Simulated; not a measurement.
# Bi²⁺ in [Hg] 6p1: an all-electron calculation

Aim: the levels, the sizes of the orbitals and the parts of the energy of the bismuth ion Bi2+.

Method: scalar-relativistic Kohn-Sham, LDA (Slater exchange, Perdew-Wang correlation), spin-polarised, spherical densities, point nucleus; open shells are filled with parallel spins first. Code: a radial shooting solver on a logarithmic mesh, Libxc functionals.

## (1) The system

- element: bismuth (Z = 83)
- charge: +2
- electrons: 81
- configuration: [Hg] 6p1

Outer shells as boxes (Hund's rule):

Bi²⁺
```
[Hg] core
6p [↑ ][  ][  ]
```

## (2) The run

Settings of this run:

```text
Z 83
configuration [Hg] 6p1 7s0 5f0
relativity scalar-relativistic
functional lda,pw
spin polarised
nucleus point
c 137.035999084
```

Started as:

```
python run_ks.py task.json out
```

The same process makes all the runs of this session.

What does the calculation give?

As calculated:

| quantity | value |
| --- | --- |
| total energy | -21518.4466 hartree |
| exchange-correlation share of it | 1.78 % |
| −T/E | 1.1344 |
| highest occupied level | 6p up, -19.866 eV |
| most extended occupied level | 6p up, <r> = 2.60 bohr |
| radius at density 0.001 e/bohr³ | 3.91 bohr |
| maxima of the radial density | 4 |
| ionisation energy, NIST | 25.571 (exp.) eV |

**Reading.** The radial density shows 4 maxima for 6 occupied principal shells; where shells overlap, one shows as a shoulder or not at all. −T/E is 1.134: with relativity the kinetic term as defined here no longer equals −E. Minus the highest eigenvalue, 19.866 eV, is 78 % of the tabulated ionisation energy (25.571 eV); the potential of a semilocal functional falls off too fast, so its top eigenvalue is too shallow. Open shells are spherical and high-spin; term and fine-structure splittings are not resolved. Spin-orbit splitting is averaged out at the scalar-relativistic level.

**Sources of the measured values.**

From NIST: ionisation energy of Bi²⁺ 25.5708 eV.

Time and hardware: the run behind this took 0.49 s (wall time) on one thread (processor not recorded).
